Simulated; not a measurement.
# CH₅NOSi: one molecule under many settings, part 2 of 2

Gaussian basis; the settings change from run to run. The steps go on from the part before.

### 6 r2SCAN50/ANO-RCC-VTZP

Set apart from the defaults: unrestricted orbitals, high accuracy.

File in.yaml:

```yaml
crystal:
  periodic: [false, false, false]
  atoms:
    - {symbol: O, position_ang: [-1.901002, -0.419326, 0.786492]}
    - {symbol: Si, position_ang: [-0.727694, -0.041901, -0.283321]}
    - {symbol: C, position_ang: [0.900113, 0.703381, 0.059735]}
    - {symbol: N, position_ang: [0.786910, -0.786434, -0.162046]}
    - {symbol: H, position_ang: [-1.613281, -0.711317, 1.654089]}
    - {symbol: H, position_ang: [-1.410845, 0.186549, -1.568484]}
    - {symbol: H, position_ang: [1.266884, 0.976718, 1.047422]}
    - {symbol: H, position_ang: [1.382473, 1.278581, -0.731756]}
    - {symbol: H, position_ang: [1.404841, -1.232751, -0.819433]}
basis:
  gaussian: {orbitals: ANO-RCC-VTZP}
magnetization: {spin_polarized: true, initial_magnetization: 0}
hamiltonian: {xc: {name: r2SCAN50}}
accuracy: high
output: {forces: true}
```

Launch:

```
> dft run in.yaml --threads 2 --pin off --events-out ev --progress --plain --max-ram 4352MiB
```

Log:

```text
Functional definition: r2SCAN50
  name "r2SCAN50"
  cite "Bursch, Neugebauer, Ehlert & Grimme, J. Chem. Phys. 156, 134105 (2022) doi:10.1063/5.0086040"
  cite "Furness, Kaplan, Ning, Perdew & Sun, J. Phys. Chem. Lett. 11, 8208 (2020) doi:10.1021/acs.jpclett.0c02405"
  cite "Furness, Kaplan, Ning, Perdew & Sun, J. Phys. Chem. Lett. 11, 9248 (2020) doi:10.1021/acs.jpclett.0c03077"
  parent r2scan
  parameter a = 0.5
  parameter k0 = 0.174
  parameter k1 = 0.065
  parameter a1 = 4.9479
  exchange = (1 - a)*r2scan_x(k0 = k0, k1 = k1, a1 = a1) + a*exact_x
  correlation = r2scan_c
3693 factors; integrals over basis functions are off by at most 3.6e-9 eV
mean field evaluation 1: about -12543.2933 eV, gradient 4.4e1 eV
mean field evaluation 2: about -12542.3157 eV, gradient 4.6e1 eV
mean field evaluation 4: about -12550.4951 eV, gradient 1.7e0 eV
mean field evaluation 8: about -12550.5851 eV, gradient 7.9e-2 eV
mean field evaluation 16: about -12550.5851 eV, gradient 2.1e-5 eV
mean field -12550.58510656 eV, -461.2254955738 hartree, gradient 1.1e-8 eV, S^2 0.000000; 0 other end points of the search recorded, 0 dependent functions left out
the calculation of the forces begins
reference -12550.58511021 eV, -461.2254957080 hartree; 20, 20 occupied and 174, 174 virtual orbitals, 3693 factors
Total energy: -12550.58511021 eV, -461.2254957080 hartree
Relativity: scalar
Atom 0 at    -1.901002    -0.419326     0.786492 Å, force     0.609488    -0.098544     0.345013 eV/Å
Atom 1 at    -0.727694    -0.041901    -0.283321 Å, force     0.102465    -0.087648     0.102704 eV/Å
Atom 2 at     0.900113     0.703381     0.059735 Å, force    -0.038471    -0.052937     0.015415 eV/Å
Atom 3 at     0.786910    -0.786434    -0.162046 Å, force    -0.011408     0.177215    -0.284442 eV/Å
Atom 4 at    -1.613281    -0.711317     1.654089 Å, force    -0.212901     0.208580    -0.627895 eV/Å
Atom 5 at    -1.410845     0.186549    -1.568484 Å, force     0.137692    -0.047883     0.218934 eV/Å
Atom 6 at     1.266884     0.976718     1.047422 Å, force    -0.118146    -0.121210    -0.337191 eV/Å
Atom 7 at     1.382473     1.278581    -0.731756 Å, force    -0.161189    -0.217697     0.249662 eV/Å
Atom 8 at     1.404841    -1.232751    -0.819433 Å, force    -0.307530     0.240124     0.317800 eV/Å
Dipole moment:     0.145637     0.009669    -0.021532 e Å
```

It took 4.1 min on 2 threads of Arm Neoverse V2, shared host; peak memory 1.6 GiB.

Largest force 0.707 eV/Å, dipole 0.71 D, ⟨S²⟩ 0.000.

### 7 wB97/def2-TZVP

This run has atoms shaken by 0.15 Å.

File in.yaml:

```yaml
crystal:
  periodic: [false, false, false]
  atoms:
    - {symbol: O, position_ang: [-1.926141, -0.234742, 0.737921]}
    - {symbol: Si, position_ang: [-0.469831, -0.054328, -0.288689]}
    - {symbol: C, position_ang: [0.770725, 0.617783, 0.082946]}
    - {symbol: N, position_ang: [0.573158, -0.820634, -0.300187]}
    - {symbol: H, position_ang: [-1.413351, -0.832652, 1.561090]}
    - {symbol: H, position_ang: [-1.564733, 0.099287, -1.607840]}
    - {symbol: H, position_ang: [1.327549, 1.100256, 0.915711]}
    - {symbol: H, position_ang: [1.442883, 1.392775, -0.649109]}
    - {symbol: H, position_ang: [1.343181, -1.429665, -0.666316]}
basis:
  gaussian: {orbitals: def2-TZVP}
hamiltonian: {xc: {name: wB97}}
```

The command is unchanged.

Log:

```text
Functional definition: wB97
  name "wB97"
  cite "Chai & Head-Gordon, J. Chem. Phys. 128, 084106 (2008) doi:10.1063/1.2834918"
  cite "Becke, J. Chem. Phys. 107, 8554 (1997) doi:10.1063/1.475007"
  parameter omega = 0.4/bohr
  parameter cx1 = 1.13116
  parameter cx2 = -2.74915
  parameter cx3 = 12.0900
  parameter cx4 = -5.71642
  parameter css1 = -2.55352
  parameter css2 = 11.8926
  parameter css3 = -26.9452
  parameter css4 = 17.0927
  parameter cos1 = 3.99051
  parameter cos2 = -17.0066
  parameter cos3 = 1.07292
  parameter cos4 = 8.88211
  # The coefficients of nought are those of the uniform gas.
  exchange = spin_sum(e_x_unif_sr(omega)*poly(b97_u_x, 1, cx1, cx2, cx3, cx4)) + exact_x_lr(omega)
  correlation = spin_sum(e_c_pw_same_spin*poly(b97_u_same, 1, css1, css2, css3, css4))
      + integral(e_c_pw_opposite_spin*poly(b97_u_opposite, 1, cos1, cos2, cos3, cos4))
958 factors; their error is unknown
336 factors; integrals over basis functions are off by at most 1.9e-5 eV
mean field evaluation 1: about -12516.8426 eV, gradient 6.9e1 eV
mean field evaluation 2: about -12517.1940 eV, gradient 6.9e1 eV
mean field evaluation 4: about -12525.4696 eV, gradient 3.7e0 eV
mean field evaluation 8: about -12525.4967 eV, gradient 5.7e-2 eV
mean field evaluation 16: about -12525.4760 eV, gradient 4.1e-5 eV
mean field -12525.47599857 eV, -460.3027528749 hartree, gradient 4.1e-5 eV, S^2 0.000000; 0 other end points of the search recorded, 0 dependent functions left out
reference -12525.47598847 eV, -460.3027525037 hartree; 20, 20 occupied and 140, 140 virtual orbitals, 958 factors
Total energy: -12525.47598847 eV, -460.3027525037 hartree
```

Run time: 4.6 s. Hardware: 2 threads of Arm Neoverse V2, shared host.

### 8 PBE-QIDH/def2-TZVPD

This run has atoms shaken by 0.08 Å, high accuracy.

File in.yaml:

```yaml
crystal:
  periodic: [false, false, false]
  atoms:
    - {symbol: O, position_ang: [-2.017460, -0.428563, 0.636010]}
    - {symbol: Si, position_ang: [-0.592113, 0.105690, -0.291547]}
    - {symbol: C, position_ang: [0.915365, 0.662916, 0.102504]}
    - {symbol: N, position_ang: [0.851600, -0.869311, -0.292055]}
    - {symbol: H, position_ang: [-1.561281, -0.772513, 1.570898]}
    - {symbol: H, position_ang: [-1.316407, 0.245341, -1.598963]}
    - {symbol: H, position_ang: [1.319618, 0.905243, 1.119228]}
    - {symbol: H, position_ang: [1.294184, 1.377499, -0.860678]}
    - {symbol: H, position_ang: [1.365761, -1.264551, -0.786326]}
basis:
  gaussian: {orbitals: def2-TZVPD}
hamiltonian: {xc: {name: PBE-QIDH}}
accuracy: high
output: {forces: true}
```

Same command.

Log:

```text
Functional definition: PBE-QIDH
  name "PBE-QIDH"
  cite "Brémond, Sancho-García, Pérez-Jiménez & Adamo, J. Chem. Phys. 141, 031101 (2014) doi:10.1063/1.4890314"
  cite "Perdew, Burke & Ernzerhof, Phys. Rev. Lett. 77, 3865 (1996) doi:10.1103/PhysRevLett.77.3865"
  parameter a = 3^(-1/3)
  parameter c = 1/3
  exchange = (1 - a)*pbe_x + a*exact_x
  correlation = (1 - c)*pbe_c + c*(mp2_os + mp2_ss)
3362 factors; integrals over basis functions are off by at most 3.8e-9 eV
mean field evaluation 1: about -12506.9276 eV, gradient 5.8e1 eV
mean field evaluation 2: about -12507.0069 eV, gradient 5.8e1 eV
mean field evaluation 4: about -12513.4134 eV, gradient 4.8e0 eV
mean field evaluation 8: about -12513.4735 eV, gradient 4.7e-1 eV
mean field evaluation 16: about -12513.4741 eV, gradient 1.9e-4 eV
mean field -12513.47406665 eV, -459.8616900121 hartree, gradient 3.4e-8 eV, S^2 0.000000; 0 other end points of the search recorded, 0 dependent functions left out
8 core orbitals not correlated: weight in the atoms' cores, before any rotation towards them, 1.000 or more for the frozen orbitals, at most 0.000 for the correlated occupied ones
reference -12513.47406821 eV, -459.8616900695 hartree; 12, 12 occupied and 182, 182 virtual orbitals, 3362 factors
second order -22.76102398 eV of doubles, -0.00000000 eV of singles
the calculation of the forces begins
Total energy: -12521.06107621 eV, -460.1405074706 hartree
Atom 0 at    -2.017460    -0.428563     0.636010 Å, force     4.967444    -0.229124     2.802243 eV/Å
Atom 1 at    -0.592113     0.105690    -0.291547 Å, force    -6.642937    -5.096490    -1.173374 eV/Å
Atom 2 at     0.915365     0.662916     0.102504 Å, force     5.765441     2.352186    -1.215154 eV/Å
Atom 3 at     0.851600    -0.869311    -0.292055 Å, force   -12.692217    10.540504    11.563346 eV/Å
Atom 4 at    -1.561281    -0.772513     1.570898 Å, force    -2.158638     1.282869    -3.690748 eV/Å
Atom 5 at    -1.316407     0.245341    -1.598963 Å, force     0.532703     0.535952     0.409991 eV/Å
Atom 6 at     1.319618     0.905243     1.119228 Å, force    -0.095815    -0.176277    -1.383816 eV/Å
Atom 7 at     1.294184     1.377499    -0.860678 Å, force    -0.555088    -1.733936     3.054863 eV/Å
Atom 8 at     1.365761    -1.264551    -0.786326 Å, force    10.879105    -7.475685   -10.367351 eV/Å
Dipole moment:     0.350993     0.248312     0.054298 e Å
```

It took 45 s on 2 threads of Arm Neoverse V2, shared host; peak memory 1.1 GiB.

Largest force 20.147 eV/Å, dipole 2.08 D.

### 9 PBEsol/cc-pVTZ

Set apart from the defaults: charge -1, multiplicity 2, finite nuclei, D3(BJ) dispersion.

File in.yaml:

```yaml
crystal:
  periodic: [false, false, false]
  atoms:
    - {symbol: O, position_ang: [-1.901002, -0.419326, 0.786492]}
    - {symbol: Si, position_ang: [-0.727694, -0.041901, -0.283321]}
    - {symbol: C, position_ang: [0.900113, 0.703381, 0.059735]}
    - {symbol: N, position_ang: [0.786910, -0.786434, -0.162046]}
    - {symbol: H, position_ang: [-1.613281, -0.711317, 1.654089]}
    - {symbol: H, position_ang: [-1.410845, 0.186549, -1.568484]}
    - {symbol: H, position_ang: [1.266884, 0.976718, 1.047422]}
    - {symbol: H, position_ang: [1.382473, 1.278581, -0.731756]}
    - {symbol: H, position_ang: [1.404841, -1.232751, -0.819433]}
basis:
  gaussian: {orbitals: cc-pVTZ, nuclear_model: gaussian}
total_charge: -1
magnetization: {spin_polarized: true, initial_magnetization: 1}
hamiltonian: {xc: {name: PBEsol}, dispersion: d3bj}
```

Same command.

Log:

```text
Functional definition: PBEsol
  name "PBEsol"
  cite "Perdew et al., Phys. Rev. Lett. 100, 136406 (2008) doi:10.1103/PhysRevLett.100.136406"
  cite "Perdew, Burke & Ernzerhof, Phys. Rev. Lett. 77, 3865 (1996) doi:10.1103/PhysRevLett.77.3865"
  parent pbesol
  exchange = pbesol_x
  correlation = pbesol_c
1081 factors; their error is unknown
mean field evaluation 1: about -12484.7251 eV, gradient 4.1e1 eV
mean field evaluation 2: about -12455.6649 eV, gradient 8.4e1 eV
mean field evaluation 4: about -12491.0199 eV, gradient 1.4e1 eV
mean field evaluation 8: about -12492.1411 eV, gradient 5.2e-1 eV
mean field evaluation 16: about -12492.1037 eV, gradient 1.4e-2 eV
mean field evaluation 32: about -12491.2988 eV, gradient 5.5e0 eV
mean field -12492.10373521 eV, -459.0763448169 hartree, gradient 9.6e-6 eV, S^2 0.750921; 8 other end points of the search recorded, 0 dependent functions left out
reference -12492.10377776 eV, -459.0763463807 hartree; 21, 20 occupied and 173, 174 virtual orbitals, 1081 factors
Total energy: -12492.16363450 eV, -459.0785460752 hartree
```

It took 8 s on 2 threads of Arm Neoverse V2, shared host.

⟨S²⟩ 0.751.

### 10 revPBE/cc-pVTZ

Set apart from the defaults: a grid of angular degree 47, finite nuclei, D3(BJ) with three-body dispersion, relativity set to none.

Changes to in.yaml since step 9:

```diff
@@ -13,5 +13,3 @@
 basis:
-  gaussian: {orbitals: cc-pVTZ, nuclear_model: gaussian}
-total_charge: -1
-magnetization: {spin_polarized: true, initial_magnetization: 1}
-hamiltonian: {xc: {name: PBEsol}, dispersion: d3bj}
+  gaussian: {orbitals: cc-pVTZ, final_grid: {core_spheres: 20, valence_spheres: 16, degree: 47}, nuclear_model: gaussian}
+hamiltonian: {xc: {name: revPBE}, dispersion: d3bjatm, pseudopotentials: {relativity: none}}
```

Launched as before.

Log:

```text
Functional definition: revPBE
  name "revPBE"
  cite "Zhang & Yang, Phys. Rev. Lett. 80, 890 (1998) doi:10.1103/PhysRevLett.80.890"
  cite "Perdew, Burke & Ernzerhof, Phys. Rev. Lett. 77, 3865 (1996) doi:10.1103/PhysRevLett.77.3865"
  parameter kappa = 1.245
  parameter beta = 0.06672455060314922
  exchange = pbe_x(kappa = kappa, mu = beta*pi^2/3)
  correlation = pbe_c(beta = beta)
1081 factors; their error is unknown
mean field evaluation 1: about -12517.2001 eV, gradient 8.9e1 eV
mean field evaluation 2: about -12464.7229 eV, gradient 1.7e2 eV
mean field evaluation 4: about -12531.5368 eV, gradient 2.2e1 eV
mean field evaluation 8: about -12532.3982 eV, gradient 1.4e-1 eV
mean field evaluation 16: about -12532.3589 eV, gradient 8.6e-5 eV
mean field -12532.35887752 eV, -460.5556940110 hartree, gradient 1.8e-5 eV, S^2 0.000000; 0 other end points of the search recorded, 0 dependent functions left out
reference -12532.35892488 eV, -460.5556957515 hartree; 20, 20 occupied and 174, 174 virtual orbitals, 1081 factors
Total energy: -12532.77057548 eV, -460.5708236320 hartree
```

Run time: 2.9 s. Hardware: 2 threads of Arm Neoverse V2, shared host.

### 11 The runs in one table

```csv
level,charge,multiplicity,geometry,functions,energy (eV),time
HSE06/6-31++G**,0,1,"relaxed, point charge",110,-12524.411,1.7 s
PBE0/def2-mTZVP,0,1,shaken,99,-12526.286,3.7 s
revPBE0/pcseg-2,0,1,relaxed,194,-12532.144,17 s
B3LYP5/STO-3G,0,1,relaxed,29,-12374.824,0.6 s
r2SCAN50/ANO-RCC-VTZP,0,1,relaxed,194,-12550.585,4.1 min
wB97/def2-TZVP,0,1,shaken,160,-12525.476,4.6 s
PBE-QIDH/def2-TZVPD,0,1,shaken,202,-12521.061,45 s
PBEsol/cc-pVTZ,-1,2,relaxed,194,-12492.164,8 s
revPBE/cc-pVTZ,0,1,relaxed,194,-12532.771,2.9 s
```

### 12 What came out

This closing draws on all 2 parts.

| quantity | value |
| --- | --- |
| runs | 9 |
| quickest | B3LYP5/STO-3G, 0.6 s |
| slowest | r2SCAN50/ANO-RCC-VTZP, 4.1 min |
| spread of total energies, same state and geometry | 175.8 eV |
| dipole, same state and geometry | 0.39 to 0.75 D |

r2SCAN50/ANO-RCC-VTZP took 408 times as long as B3LYP5/STO-3G. The jobs differ in tasks and options as well as level. Total energies at one charge and spin differ by 176 eV between levels, so only differences within one level mean anything. Some of these runs are scalar-relativistic and others not, which shifts the totals of all-electron atoms past neon by eV; core potentials, where a basis has them, take the core out of the total altogether. At the PBE0-D4/def2-TZVP geometry and in the same state, runs without warnings or point charges leave forces up to 3.42 eV/Å (B3LYP5/STO-3G), against 20.1 eV/Å where the atoms were moved. At that geometry and state the dipole changes by 92 % between the lowest and highest value.
